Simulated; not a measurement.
# P2W (001): surface energy and levels

The task, for P2W: relax the bulk, then compute energy, relaxation and work function or band edges of the (001) face.

Program: an electronic-structure code. Level of theory: DFT PBEsol, scalar-relativistic, plane waves, PAW. These are calculated values, not measurements.

1 further run of the same task is left out (it didn't finish).

### Step 1. The system as given

It takes space group C2/m (No. 12, monoclinic). Conventional cell: a = 8.500 Å, b = 3.168 Å, c = 7.466 Å, α = 90.00°, β = 119.37°, γ = 90.00°. P (site symmetry m) is surrounded by 1 P at 2.19 Å and 3 W at 2.46 to 2.48 Å. P (site symmetry m) has 5 W at 2.49 to 2.64 Å as nearest neighbours. Around W (site symmetry m) lie 8 P at 2.46 to 2.64 Å.

Coordinates:

```cif
data_structure
_symmetry_space_group_name_H-M 'C2/m'
_symmetry_Int_Tables_number 12
_cell_length_a 8.5000
_cell_length_b 3.1680
_cell_length_c 7.4660
_cell_angle_alpha 90.000
_cell_angle_beta 119.367
_cell_angle_gamma 90.000
_cell_volume 175.21
loop_
_atom_site_label
_atom_site_type_symbol
_atom_site_symmetry_multiplicity
_atom_site_Wyckoff_symbol
_atom_site_fract_x
_atom_site_fract_y
_atom_site_fract_z
_atom_site_occupancy
P1 P 4 i 0.63800 0.50000 0.02410 1
P2 P 4 i 0.09880 0.50000 0.39680 1
W1 W 4 i 0.84180 0.00000 0.29350 1
```

The structure comes from the Crystallography Open Database.

### Step 2. Quick check of gap, pressure and forces

The input, input.yaml:

```yaml
crystal:
  lattice:
    - [4.2499995511, -1.5839998327, 0.0]
    - [4.2499995511, 1.5839998327, 0.0]
    - [-3.6613396132, 0.0, 6.5065893128]
  atoms:
    - { symbol: P, position: [0.138, 0.138, 0.0241] }
    - { symbol: P, position: [0.862, 0.862, 0.9759] }
    - { symbol: P, position: [0.5988, 0.5988, 0.3968] }
    - { symbol: P, position: [0.4012, 0.4012, 0.6032] }
    - { symbol: W, position: [0.8418, 0.8418, 0.2935] }
    - { symbol: W, position: [0.1582, 0.1582, 0.7065] }
basis:
  ecutwfc: 420
kpoints:
  mp_grid: { grid: [6, 6, 4] }
hamiltonian:
  xc: pbesol
scf:
  occupations: { method: gaussian, width: 0.1 }
output:
  forces: true
  stress: true
  eigenvalues: true
```

Run with:

```console
dft run input.yaml --threads 2 --pin off --max-ram 5632MiB --backend cpu --events-out ev --progress --plain --runs-dir out
```

The log of the run (excerpt; [...] marks lines left out):

```text
Warning: RAYON_NUM_THREADS=2 ignored (pool sized by the plan → 2); use --threads N
[...]
Pseudopotentials: kind: paw
Pseudopotential: P, paw, valence charge 5, recommended cutoff 420 eV (normal), P.paw
Pseudopotential: W, paw, valence charge 14, recommended cutoff 420 eV (normal), W.paw
Functional definition: PBEsol
[...]
Crystal: 6 atoms, lattice volume = 87.605 Å³
Basis set: ecut = 420 eV, 1737 PW (Γ), exchange–correlation on 64×64×100 points (8 copies of the dense FFT grid, shifted against one another)
Bands: 30, of which v1, the nominal top of the filled ones, is band 24 counted from 1 (23 counted from 0)
Symmetry: 4 space group operations
Space group: C2/m (ITA 12), of the structure as read, at distance tolerance 4.4e-5 Å
[...]
SCF converged after 7 iterations
Free energy (F): -23476.164582 eV
[...]
E sigma→0 (E₀):  -23476.160195 eV
Entropy (-TS):   -0.008773 eV (-1.462 meV/atom)
Fermi energy:    15.611379 eV
[...]
--- Forces (eV/Å), atoms counted from 1 ---
  atom   1  P      0.09641010    -0.00000000     0.05880176
  atom   2  P     -0.09641010     0.00000000    -0.05880176
  atom   3  P      0.08088181    -0.00000000     0.17132996
  atom   4  P     -0.08088181     0.00000000    -0.17132996
  atom   5  W     -0.01345030    -0.00000000     0.04695661
  atom   6  W      0.01345030     0.00000000    -0.04695661
[...]
--- Stress (GPa, compression-positive) ---
       -2.594131      -0.000000       0.429512
       -0.000000      -2.570656       0.000000
        0.429512       0.000000      -2.220037
  P = ⅓ Tr σ = -2.4616 GPa (-24.616 kbar)
--- Band table (eV; the first three rows and the last of 47) ---
[...]
```

It took 3.9 s on 2 threads of Arm Neoverse V1, shared host; peak memory 0.41 GiB.

Read-out: pressure -2.5 GPa, largest force 0.19 eV/Å, gap on this mesh none (metal). The gap decides the next run's mesh: 12×12×6 points.

(Part 1 of 4 ends here.)
